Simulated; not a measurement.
# MnPt3: tests of the settings, part 2 of 2

This session on MnPt3 sets out to sweep the k-point mesh shifted by half a step.

DFT PBEsol, scalar-relativistic, plane waves, PAW. The steps go on from the part before.

### Step 4. K-point mesh shifted by half a step: 8×8×8

File input.yaml:

```yaml
crystal:
  lattice:
    - [3.897, 0.0, 0.0]
    - [0.0, 3.897, 0.0]
    - [0.0, 0.0, 3.897]
  atoms:
    - { symbol: Mn, position: [0.0, 0.0, 0.0], spin: 4.11 }
    - { symbol: Pt, position: [0.0, 0.5, 0.5], spin: 0.16 }
    - { symbol: Pt, position: [0.5, 0.0, 0.5], spin: 0.16 }
    - { symbol: Pt, position: [0.5, 0.5, 0.0], spin: 0.16 }
basis:
  ecutwfc: 420
kpoints:
  mp_grid: { grid: [8, 8, 8], shift: [0.5, 0.5, 0.5] }
hamiltonian:
  xc: pbesol
scf:
  occupations: { method: gaussian, width: 0.1 }
output:
  forces: true
  stress: true
  eigenvalues: true
  populations: true
magnetization:
  spin_polarized: true
```

Run with:

```console
dft run input.yaml --threads 1 --pin off --max-ram 2560MiB --backend cpu --events-out ev --progress --plain --runs-dir out
```

The log of the run:

```text
Warning: RAYON_NUM_THREADS=1 ignored (pool sized by the plan → 1); use --threads N
Engine: dft, x86_64-unknown-linux-gnu
Pseudopotentials: kind: paw
Pseudopotential: Mn, paw, valence charge 15, recommended cutoff 420 eV (normal), Mn.paw
Pseudopotential: Pt, paw, valence charge 18, recommended cutoff 420 eV (normal), Pt.paw
Functional definition: PBEsol
  exchange = pbesol_x
  correlation = pbesol_c
Crystal: 4 atoms, lattice volume = 59.182 Å³
Basis set: ecut = 420 eV, 1189 PW (Γ), exchange–correlation on 54×54×54 points (8 copies of the dense FFT grid, shifted against one another)
Bands: 45, of which v1, the nominal top of the filled ones, is band 35 counted from 1 (34 counted from 0)
Symmetry: 48 space group operations
Space group: Pm-3m (ITA 221), of the structure as read, at distance tolerance 3.9e-5 Å
Magnetic group: BNS 221.92 (UNI 1594), of the structure as read, at distance tolerance 3.9e-5 Å
k-points: 20 of 512
Non-local potential: Mn, projectors of the file, l = 0: 3, l = 1: 2, l = 2: 3, l = 3: 1
Non-local potential: Pt, projectors of the file, l = 0: 3, l = 1: 2, l = 2: 2, l = 3: 1
PAW form: soft (Blöchl's): semilocal exchange-correlation on the pseudo side does not see the compensation charge
PAW frozen core: Mn, regenerated for the run's functional, and the local potential with it (the file was generated under x = pbe(κ = 0.804, μ = 0.2195149727645171), c = pbe(β = 0.06672455060314922))
PAW frozen core: Pt, regenerated for the run's functional, and the local potential with it (the file was generated under x = pbe(κ = 0.804, μ = 0.2195149727645171), c = pbe(β = 0.06672455060314922))
PAW one-centre angular grid: Mn, 590 points (default); XC on 64 Gauss nodes
PAW one-centre angular grid: Pt, 590 points (default); XC on 64 Gauss nodes
Initial density: superposition of atomic densities (chi_scale 0.1, normalization cell, long waves kept (reshape's long-wave potential 0.00 eV rms))
Starting moments: Σ|m| = 4.59 μB on 4 of 4 sites
Initial wavefunctions: pseudopotential atomic-orbital guess
Functional: x = pbesol(κ = 0.804, μ = 0.12345679012345678), c = pbesol(β = 0.046)
SCF iter   1: F=—  HF=-41022.811454 eV  |F-HF|=—  |Δ(HF+E_count)|=         —  Δρ=7.90e-2 (↑7.09e-2 ↓7.90e-2)  dr2=1.87e1  dr2_m=3.89e-2  M=4.218 μB ∫|m|=4.318 μB  β_m=0.30  ethr=3.10e-3  ⟨swp⟩=6.0  Hψ=5936  notcnv=0  defer=29
Mixer restart at iter 1: flushing history
preconditioner: auto → Kerker (q_TF=auto, 2.799 Å⁻¹)  [metal: Δε(μ)=0.032 eV  Ē_g=9.227 eV  σ=0.100 eV  W_gap=0.18  n_scr=26 (ndim 8)  ℏωp=29.4 eV  f_vac=0.000  D(μ)=2.59/eV (n_scr^D=26)]
spin=Collinear: Kerker preconditioning applied to the charge; magnetization (m = ρ↑ − ρ↓) channel mixes plain (no charge-response kernel on spin).
SCF iter   2: F=—  HF=-41022.548611 eV  |F-HF|=—  |Δ(HF+E_count)|=   2.63e-1  Δρ=5.20e-2 (↑4.02e-2 ↓5.20e-2)  dr2=8.06e0  dr2_m=2.56e-2  M=4.213 μB ∫|m|=4.344 μB  β_m=0.52  ethr=3.10e-3  ⟨swp⟩=2.4  Hψ=3119  notcnv=0  defer=151
SCF iter   3: F=—  HF=-41021.523402 eV  |F-HF|=—  |Δ(HF+E_count)|=    1.03e0  Δρ=1.25e-2 (↑1.22e-2 ↓1.25e-2)  dr2=7.13e-1  dr2_m=4.11e-3  M=4.319 μB ∫|m|=4.481 μB  β_m=0.56  ethr=3.10e-3  ⟨swp⟩=2.5  Hψ=3114  notcnv=0  defer=152
SCF iter   4: F=—  HF=-41021.324603 eV  |F-HF|=—  |Δ(HF+E_count)|=   1.99e-1  Δρ=9.29e-3 (↑8.38e-3 ↓9.29e-3)  dr2=1.13e-1  dr2_m=1.50e-3  M=4.335 μB ∫|m|=4.504 μB  β_m=0.78  ethr=1.03e-3  ⟨swp⟩=2.2  Hψ=2416  notcnv=0  defer=147
SCF iter   5: F=—  HF=-41021.442565 eV  |F-HF|=—  |Δ(HF+E_count)|=   1.18e-1  Δρ=5.60e-3 (↑1.84e-3 ↓5.60e-3)  dr2=2.70e-2  dr2_m=2.57e-3  M=4.339 μB ∫|m|=4.503 μB  β_m=0.89  ethr=1.64e-4  ⟨swp⟩=2.0  Hψ=2945  notcnv=0  defer=147
SCF iter   6: F=—  HF=-41021.457338 eV  |F-HF|=—  |Δ(HF+E_count)|=   1.48e-2  Δρ=2.41e-3 (↑2.41e-3 ↓6.10e-4)  dr2=3.56e-3  dr2_m=5.11e-4  M=4.344 μB ∫|m|=4.510 μB  β_m=0.94  ethr=3.91e-5  ⟨swp⟩=2.0  Hψ=3375  notcnv=0  defer=147
SCF iter   7: F=—  HF=-41021.456909 eV  |F-HF|=—  |Δ(HF+E_count)|=   4.29e-4  Δρ=5.04e-4 (↑5.04e-4 ↓3.01e-4)  dr2=3.06e-4  dr2_m=7.11e-6  M=4.342 μB ∫|m|=4.508 μB  β_m=0.95  ethr=5.16e-6  ⟨swp⟩=2.0  Hψ=2550  notcnv=0  defer=145
SCF iter   8: F=—  HF=-41021.456844 eV  |F-HF|=—  |Δ(HF+E_count)|=   6.48e-5  Δρ=6.36e-5 (↑4.29e-5 ↓6.36e-5)  dr2=7.06e-6  dr2_m=2.28e-7  M=4.341 μB ∫|m|=4.507 μB  β_m=0.98  ethr=4.43e-7  ⟨swp⟩=2.0  Hψ=2433  notcnv=0  defer=145
SCF iter   9: F=—  HF=-41021.456847 eV  |F-HF|=—  |Δ(HF+E_count)|=   2.86e-6  Δρ=2.76e-5 (↑2.76e-5 ↓1.12e-5)  dr2=3.51e-7  dr2_m=1.60e-7  M=4.341 μB ∫|m|=4.507 μB  β_m=0.96  ethr=1.02e-8  ⟨swp⟩=2.2  Hψ=2558  notcnv=0  defer=145
SCF iter  10: F=—  HF=-41021.456847 eV  |F-HF|=—  |Δ(HF+E_count)|=   7.41e-9  Δρ=8.24e-6 (↑8.24e-6 ↓5.85e-6)  dr2=1.45e-7  dr2_m=1.88e-9  M=4.341 μB ∫|m|=4.507 μB  β_m=0.96  ethr=5.08e-10  ⟨swp⟩=2.4  Hψ=2723  notcnv=0  defer=145
SCF iter  11: F=—  HF=-41021.456847 eV  |F-HF|=—  |Δ(HF+E_count)|=   1.48e-8  Δρ=2.27e-6 (↑2.27e-6 ↓1.59e-6)  dr2=7.45e-9  dr2_m=1.88e-10  M=4.341 μB ∫|m|=4.507 μB  β_m=0.96  ethr=2.11e-10  ⟨swp⟩=2.3  Hψ=2715  notcnv=0  defer=145
SCF iter  12: F=-41021.456847 eV  HF=-41021.456847 eV  |F-HF|=1.70e-9  |Δ(HF+E_count)|=  4.58e-10  Δρ=8.72e-7 (↑8.72e-7 ↓7.92e-7)  dr2=1.83e-9  dr2_m=1.24e-11  M=4.341 μB ∫|m|=4.507 μB  ethr=1.08e-11  ⟨swp⟩=8.1  Hψ=6448  notcnv=0
SCF 1 converged in 12 iterations: F = -41021.456847 eV  dr2 = 1.83e-9
SCF converged after 12 iterations
Magnetization: 4.3405 μB (36.6703 up, 32.3297 down)
Absolute magnetization: 4.5081 μB (∫|ρ↑−ρ↓|, with the PAW one-centre terms)
Spin contamination: 0.1816 ħ² per cell (⟨S²⟩ above its minimum at these occupations)
Per-site moments (μB) at R_I (Å): [(3.756386911747044, 1.1366829895921402), (0.18093290035965878, 1.1366829895921402), (0.18093290035965814, 1.1366829895921402), (0.18093290035965912, 1.1366829895921402)]
Free energy (F): -41021.456847 eV
Harris-Foulkes:  -41021.456847 eV  (|F-HF|=1.70e-9)
Internal energy: -41021.438943 eV  (E = F + TS)
E sigma→0 (E₀):  -41021.447895 eV
Entropy (-TS):   -0.017904 eV (-4.476 meV/atom)
Fermi energy:    21.328843 eV
--- Per-component energies (eV) ---
  E_band       = -636.138382
  E_kinetic    = 2215.254516
  E_local      = -6254.546730  (includes V_loc(G=0)·N_el)
  E_nonlocal   = 855.888886
  E_hartree    = 2387.336875
  E_xc         = -893.686515
  E_vxc        = -1052.017994  (∫ρ·V_xc dr)
  E_paw        = -29222.385280  (= ΣΔE_a)
  E_vpaw       = -1175.391692  (= ΣTr[D̂ρ^β])
  E_aug_tail   = 0.000526  (compensation charges beyond the density's cutoff)
  E_ewald      = -10110.331814
  E_core_change = 1.030594  (= ΣΔE_core)
  E_smearing   = -0.017904  (= −TS)
  E_closure    = -0.000000  (closes the sum)
  Σ components = -41021.456847   (vs F -41021.456847, Δ=0.00e0)
--- Forces (eV/Å), atoms counted from 1 ---
  atom   1  Mn    -0.00000000     0.00000000    -0.00000000
  atom   2  Pt     0.00000000     0.00000000    -0.00000000
  atom   3  Pt     0.00000000    -0.00000000     0.00000000
  atom   4  Pt     0.00000000     0.00000000     0.00000000
  max |Σ_I F_I| component: 1.83e-28 eV/Å
--- Stress (GPa, compression-positive) ---
       -4.127495       0.000000       0.000000
        0.000000      -4.127495       0.000000
        0.000000       0.000000      -4.127495
  P = ⅓ Tr σ = -4.1275 GPa (-41.275 kbar)
--- Band table (eV; the first three rows and the last of 40) ---
  k-point 0 ↑: bands = ["-77.2077", "-77.1727", "-77.1727", "-59.3560", "-31.5708", "-31.5586", "-31.5586", "-31.3347", "-31.3347", "-31.3263", "-31.2413", "-31.2292", "-31.2292", "-28.2174", "-28.2166", "-28.2166", "11.6372", "14.4179", "15.0104", "15.0104", "15.1971", "15.2277", "15.2277", "17.9122", "18.0377", "18.0377", "19.7279", "19.7279", "20.7175", "20.8323", "20.8323", "20.9338", "20.9338", "21.2890", "21.3738", "21.3738", "21.8218", "23.3402", "23.5278", "23.5278", "29.8946", "29.8946", "31.3867", "32.4246", "32.5793"]
  k-point 1 ↑: bands = ["-77.2053", "-77.1750", "-77.1726", "-59.3560", "-31.5640", "-31.5447", "-31.5284", "-31.3458", "-31.3391", "-31.3212", "-31.2685", "-31.2378", "-31.2361", "-28.2193", "-28.2173", "-28.2173", "12.0323", "14.6647", "15.1146", "15.2906", "15.3447", "15.4639", "15.4950", "17.7039", "18.1804", "18.1840", "19.5046", "19.7807", "19.7917", "19.8284", "20.2534", "20.5401", "20.6698", "20.8395", "21.1275", "21.2267", "21.7643", "22.1453", "24.8173", "24.8297", "29.6176", "29.8495", "31.8880", "31.9188", "32.7317"]
  k-point 2 ↑: bands = ["-77.2012", "-77.1791", "-77.1726", "-59.3560", "-31.5434", "-31.5219", "-31.4839", "-31.3611", "-31.3523", "-31.3178", "-31.3062", "-31.2524", "-31.2500", "-28.2217", "-28.2185", "-28.2183", "12.7678", "15.0028", "15.2782", "15.6059", "15.7843", "15.9111", "16.0086", "17.3452", "18.3349", "18.3380", "18.7166", "18.7559", "19.0912", "19.2921", "19.9896", "20.0265", "20.1822", "20.2101", "20.8670", "20.9345", "21.1006", "21.7511", "26.3062", "26.3866", "29.1887", "29.2279", "31.1539", "31.4103", "32.8396"]
  k-point 19 ↓: bands = ["-77.0686", "-77.0672", "-77.0672", "-55.3000", "-31.5581", "-31.3607", "-31.3597", "-31.3597", "-31.1394", "-31.1394", "-31.0768", "-31.0768", "-31.0758", "-24.2406", "-24.2401", "-24.2401", "14.6395", "14.7994", "14.7994", "14.9395", "17.5346", "17.5346", "17.6876", "18.3134", "18.6141", "18.6141", "19.2753", "19.2753", "20.2364", "20.3472", "20.3472", "20.9432", "21.6253", "22.1669", "22.1669", "23.2815", "23.2815", "23.6658", "23.7955", "23.7955", "27.3808", "27.3808", "27.9123", "29.8792", "36.3189"]
--- Löwdin populations: 4 sites ---
  site symbol       q [e]    m [muB]
     0     Mn     14.4613     3.8675
     1     Pt     17.9572     0.1757
     2     Pt     17.9572     0.1757
     3     Pt     17.9572     0.1757
  spilling = 0.009670 (of n_electrons = 69.000000)
```

It took 16 s on 1 thread of Intel Xeon at 2.50GHz (Skylake/Cascade Lake), shared host; peak memory 0.44 GiB.

This run gives -10255.3620 eV/atom at zero smearing, pressure -4.13 GPa and no gap on the mesh. Site moments in spheres: Mn +3.76, Pt +0.18 (×3) μB; cell moment 4.34 μB.

### Step 5. K-point mesh shifted by half a step set to 10×10×10

Changes to input.yaml since step 4:

```diff
@@ -13,3 +13,3 @@
 kpoints:
-  mp_grid: { grid: [8, 8, 8], shift: [0.5, 0.5, 0.5] }
+  mp_grid: { grid: [10, 10, 10], shift: [0.5, 0.5, 0.5] }
 hamiltonian:
```

Run with:

```console
dft run input.yaml --threads 1 --pin off --max-ram 2560MiB --backend cpu --events-out ev --progress --plain --runs-dir out
```

The log of the run:

```text
Warning: RAYON_NUM_THREADS=1 ignored (pool sized by the plan → 1); use --threads N
[... 7 set-up lines as earlier in the session ...]
Crystal: 4 atoms, lattice volume = 59.182 Å³
Basis set: ecut = 420 eV, 1189 PW (Γ), exchange–correlation on 54×54×54 points (8 copies of the dense FFT grid, shifted against one another)
Bands: 45, of which v1, the nominal top of the filled ones, is band 35 counted from 1 (34 counted from 0)
[... 2 set-up lines as earlier in the session ...]
Magnetic group: BNS 221.92 (UNI 1594), of the structure as read, at distance tolerance 3.9e-5 Å
k-points: 35 of 1000
[... 8 set-up lines as earlier in the session ...]
Starting moments: Σ|m| = 4.59 μB on 4 of 4 sites
[... 2 set-up lines as earlier in the session ...]
SCF iter   1: F=—  HF=-41022.828853 eV  |F-HF|=—  |Δ(HF+E_count)|=         —  Δρ=7.96e-2 (↑7.04e-2 ↓7.96e-2)  dr2=1.87e1  dr2_m=4.74e-2  M=4.362 μB ∫|m|=4.436 μB  β_m=0.30  ethr=3.10e-3  ⟨swp⟩=5.7  Hψ=10329  notcnv=0  defer=34
Mixer restart at iter 1: flushing history
preconditioner: auto → Kerker (q_TF=auto, 2.799 Å⁻¹)  [metal: Δε(μ)=0.041 eV  Ē_g=9.232 eV  σ=0.100 eV  W_gap=0.22  n_scr=26 (ndim 8)  ℏωp=29.4 eV  f_vac=0.000  D(μ)=2.35/eV (n_scr^D=18)]
spin=Collinear: Kerker preconditioning applied to the charge; magnetization (m = ρ↑ − ρ↓) channel mixes plain (no charge-response kernel on spin).
SCF iter   2: F=—  HF=-41022.544213 eV  |F-HF|=—  |Δ(HF+E_count)|=   2.85e-1  Δρ=5.21e-2 (↑4.03e-2 ↓5.21e-2)  dr2=8.09e0  dr2_m=2.25e-2  M=4.361 μB ∫|m|=4.461 μB  β_m=0.52  ethr=3.10e-3  ⟨swp⟩=2.5  Hψ=5526  notcnv=0  defer=253
SCF iter   3: F=—  HF=-41021.510409 eV  |F-HF|=—  |Δ(HF+E_count)|=    1.03e0  Δρ=1.20e-2 (↑1.19e-2 ↓1.20e-2)  dr2=6.83e-1  dr2_m=1.28e-3  M=4.353 μB ∫|m|=4.506 μB  β_m=0.57  ethr=3.10e-3  ⟨swp⟩=2.5  Hψ=5517  notcnv=0  defer=258
SCF iter   4: F=—  HF=-41021.318785 eV  |F-HF|=—  |Δ(HF+E_count)|=   1.92e-1  Δρ=9.33e-3 (↑9.33e-3 ↓9.26e-3)  dr2=1.20e-1  dr2_m=2.53e-3  M=4.247 μB ∫|m|=4.434 μB  β_m=0.76  ethr=9.89e-4  ⟨swp⟩=2.0  Hψ=4162  notcnv=0  defer=256
SCF iter   5: F=—  HF=-41021.435751 eV  |F-HF|=—  |Δ(HF+E_count)|=   1.17e-1  Δρ=5.65e-3 (↑2.42e-3 ↓5.65e-3)  dr2=3.09e-2  dr2_m=2.14e-3  M=4.194 μB ∫|m|=4.392 μB  β_m=0.88  ethr=1.74e-4  ⟨swp⟩=2.1  Hψ=5187  notcnv=0  defer=255
SCF iter   6: F=—  HF=-41021.449429 eV  |F-HF|=—  |Δ(HF+E_count)|=   1.37e-2  Δρ=2.20e-3 (↑2.20e-3 ↓5.44e-4)  dr2=1.64e-3  dr2_m=7.92e-4  M=4.203 μB ∫|m|=4.404 μB  β_m=0.94  ethr=4.48e-5  ⟨swp⟩=2.0  Hψ=5633  notcnv=0  defer=256
SCF iter   7: F=—  HF=-41021.449038 eV  |F-HF|=—  |Δ(HF+E_count)|=   3.91e-4  Δρ=2.86e-4 (↑2.86e-4 ↓1.81e-4)  dr2=9.06e-5  dr2_m=2.64e-6  M=4.197 μB ∫|m|=4.400 μB  β_m=0.97  ethr=2.38e-6  ⟨swp⟩=2.0  Hψ=4785  notcnv=0  defer=254
SCF iter   8: F=—  HF=-41021.449008 eV  |F-HF|=—  |Δ(HF+E_count)|=   3.02e-5  Δρ=5.96e-5 (↑4.30e-5 ↓5.96e-5)  dr2=6.92e-6  dr2_m=2.18e-7  M=4.196 μB ∫|m|=4.398 μB  β_m=0.98  ethr=1.31e-7  ⟨swp⟩=2.0  Hψ=4417  notcnv=0  defer=254
SCF iter   9: F=—  HF=-41021.449006 eV  |F-HF|=—  |Δ(HF+E_count)|=   1.36e-6  Δρ=4.04e-5 (↑4.04e-5 ↓1.22e-5)  dr2=9.95e-7  dr2_m=2.80e-7  M=4.195 μB ∫|m|=4.398 μB  β_m=0.99  ethr=1.00e-8  ⟨swp⟩=2.3  Hψ=4381  notcnv=0  defer=254
SCF iter  10: F=—  HF=-41021.449006 eV  |F-HF|=—  |Δ(HF+E_count)|=   6.60e-8  Δρ=4.72e-6 (↑4.72e-6 ↓3.71e-6)  dr2=4.78e-8  dr2_m=1.72e-9  M=4.195 μB ∫|m|=4.398 μB  β_m=1.00  ethr=1.44e-9  ⟨swp⟩=1.6  Hψ=3386  notcnv=0  defer=254
SCF iter  11: F=-41021.449006 eV  HF=-41021.449006 eV  |F-HF|=3.38e-8  |Δ(HF+E_count)|=   4.22e-9  Δρ=4.34e-6 (↑4.34e-6 ↓3.09e-6)  dr2=3.53e-8  dr2_m=7.37e-10  M=4.195 μB ∫|m|=4.398 μB  ethr=6.93e-11  ⟨swp⟩=8.1  Hψ=13269  notcnv=0
SCF 1 converged in 11 iterations: F = -41021.449006 eV  dr2 = 3.53e-8
SCF converged after 11 iterations
Magnetization: 4.1954 μB (36.5977 up, 32.4023 down)
Absolute magnetization: 4.3998 μB (∫|ρ↑−ρ↓|, with the PAW one-centre terms)
Spin contamination: 0.2056 ħ² per cell (⟨S²⟩ above its minimum at these occupations)
Per-site moments (μB) at R_I (Å): [(3.73450446516816, 1.1366829895921402), (0.1452607499632648, 1.1366829895921402), (0.1452607499632646, 1.1366829895921402), (0.14526074996326485, 1.1366829895921402)]
Free energy (F): -41021.449006 eV
Harris-Foulkes:  -41021.449006 eV  (|F-HF|=3.38e-8)
Internal energy: -41021.429615 eV  (E = F + TS)
E sigma→0 (E₀):  -41021.439311 eV
Entropy (-TS):   -0.019391 eV (-4.848 meV/atom)
Fermi energy:    21.344450 eV
--- Per-component energies (eV) ---
  E_band       = -636.835474
  E_kinetic    = 2214.954301
  E_local      = -6253.357029  (includes V_loc(G=0)·N_el)
  E_nonlocal   = 855.602606
  E_hartree    = 2386.536550
  E_xc         = -893.664653
  E_vxc        = -1051.989726  (∫ρ·V_xc dr)
  E_paw        = -29222.200695  (= ΣΔE_a)
  E_vpaw       = -1175.120612  (= ΣTr[D̂ρ^β])
  E_aug_tail   = 0.000526  (compensation charges beyond the density's cutoff)
  E_ewald      = -10110.331814
  E_core_change = 1.030594  (= ΣΔE_core)
  E_smearing   = -0.019391  (= −TS)
  E_closure    = -0.000000  (closes the sum)
  Σ components = -41021.449006   (vs F -41021.449006, Δ=0.00e0)
--- Forces (eV/Å), atoms counted from 1 ---
  atom   1  Mn    -0.00000000    -0.00000000     0.00000000
  atom   2  Pt     0.00000000    -0.00000000    -0.00000000
  atom   3  Pt     0.00000000    -0.00000000    -0.00000000
  atom   4  Pt     0.00000000    -0.00000000     0.00000000
  max |Σ_I F_I| component: 3.43e-28 eV/Å
--- Stress (GPa, compression-positive) ---
       -4.428153       0.000000       0.000000
        0.000000      -4.428153       0.000000
        0.000000       0.000000      -4.428153
  P = ⅓ Tr σ = -4.4282 GPa (-44.282 kbar)
--- Band table (eV; the first three rows and the last of 70) ---
  k-point 0 ↑: bands = ["-77.2160", "-77.1805", "-77.1805", "-59.3563", "-31.5761", "-31.5682", "-31.5682", "-31.3357", "-31.3357", "-31.3303", "-31.2416", "-31.2339", "-31.2339", "-28.2165", "-28.2161", "-28.2161", "11.5883", "14.3823", "14.9878", "14.9878", "15.1790", "15.1979", "15.1979", "17.9411", "18.0223", "18.0223", "19.7379", "19.7379", "20.8672", "20.8978", "20.8978", "21.0361", "21.0361", "21.3554", "21.4896", "21.4896", "21.8484", "23.2551", "23.4055", "23.4055", "29.8372", "29.8372", "31.4343", "32.3775", "32.5093"]
  k-point 1 ↑: bands = ["-77.2145", "-77.1820", "-77.1805", "-59.3563", "-31.5717", "-31.5591", "-31.5482", "-31.3427", "-31.3384", "-31.3271", "-31.2599", "-31.2399", "-31.2383", "-28.2179", "-28.2165", "-28.2165", "11.8447", "14.5455", "15.0592", "15.1780", "15.2747", "15.3504", "15.3633", "17.8030", "18.1172", "18.1206", "19.5899", "19.7985", "20.1947", "20.2020", "20.6589", "20.7182", "20.7990", "21.0517", "21.1594", "21.3081", "21.8115", "22.3833", "24.3961", "24.4192", "29.6711", "29.9657", "31.8502", "32.1860", "32.5290"]
  k-point 2 ↑: bands = ["-77.2116", "-77.1849", "-77.1805", "-59.3563", "-31.5575", "-31.5429", "-31.5172", "-31.3524", "-31.3452", "-31.3249", "-31.2887", "-31.2495", "-31.2494", "-28.2199", "-28.2174", "-28.2173", "12.3370", "14.8261", "15.1719", "15.4521", "15.5232", "15.6487", "15.6962", "17.5468", "18.2962", "18.2993", "19.2514", "19.2541", "19.3236", "19.9048", "19.9122", "20.3008", "20.4951", "20.5733", "21.0559", "21.1302", "21.2897", "21.8059", "25.6414", "25.6623", "29.3885", "29.5186", "31.5298", "31.7843", "32.8890"]
  k-point 34 ↓: bands = ["-77.0951", "-77.0942", "-77.0942", "-55.3206", "-31.5961", "-31.3860", "-31.3853", "-31.3853", "-31.1717", "-31.1717", "-31.0986", "-31.0986", "-31.0978", "-24.2601", "-24.2597", "-24.2597", "14.6311", "14.7330", "14.7330", "14.8953", "17.5271", "17.5271", "17.6248", "18.3868", "18.5838", "18.5838", "19.2873", "19.2873", "20.4454", "20.4943", "20.4943", "20.9436", "21.5960", "22.0192", "22.0192", "23.2707", "23.2707", "23.5345", "23.7446", "23.7446", "27.3357", "27.3357", "27.6992", "29.7824", "36.2375"]
--- Löwdin populations: 4 sites ---
  site symbol       q [e]    m [muB]
     0     Mn     14.4691     3.8382
     1     Pt     17.9527     0.1387
     2     Pt     17.9527     0.1387
     3     Pt     17.9527     0.1387
  spilling = 0.009750 (of n_electrons = 69.000000)
```

Run time: 31 s. Hardware: 1 thread of Intel Xeon at 2.50GHz (Skylake/Cascade Lake), shared host; peak memory 0.48 GiB.

Result: -10255.3598 eV/atom at zero smearing, pressure -4.43 GPa and no gap on the mesh. Site moments in spheres: Mn +3.73, Pt +0.15 (×3) μB; cell moment 4.20 μB.

### Step 6. The sweep of the k-point mesh shifted by half a step side by side

Energies are per atom, extrapolated to zero smearing, and count from the base run (12×12×12 mesh through Γ, Gaussian smearing of 0.1 eV). Pressure is positive in compression.

| shifted mesh | ΔE (meV/atom) | pressure (GPa) | cell moment (μB) | irreducible points | SCF cycles | CPU time |
| --- | --- | --- | --- | --- | --- | --- |
| 6×6×6 | -0.67 | -4.76 | 4.10 | 10 | 12 | 9.7 s |
| 8×8×8 | 0.00 | -4.13 | 4.34 | 20 | 12 | 16 s |
| 10×10×10 | 2.14 | -4.43 | 4.20 | 35 | 11 | 31 s |

The times were taken beside other jobs on the same host; read them as orders of magnitude.

### Step 7. Results

This closing draws on all 2 parts.

| quantity | value |
| --- | --- |
| largest energy shift, k-point mesh shifted by half a step | 2.14 meV/atom at 10×10×10 |

In words: The densest shifted mesh lands 2.14 meV/atom from the base run. The cell's moment varies from 4.10 to 4.34 μB over the series. Spin-orbit coupling is left out for Pt.
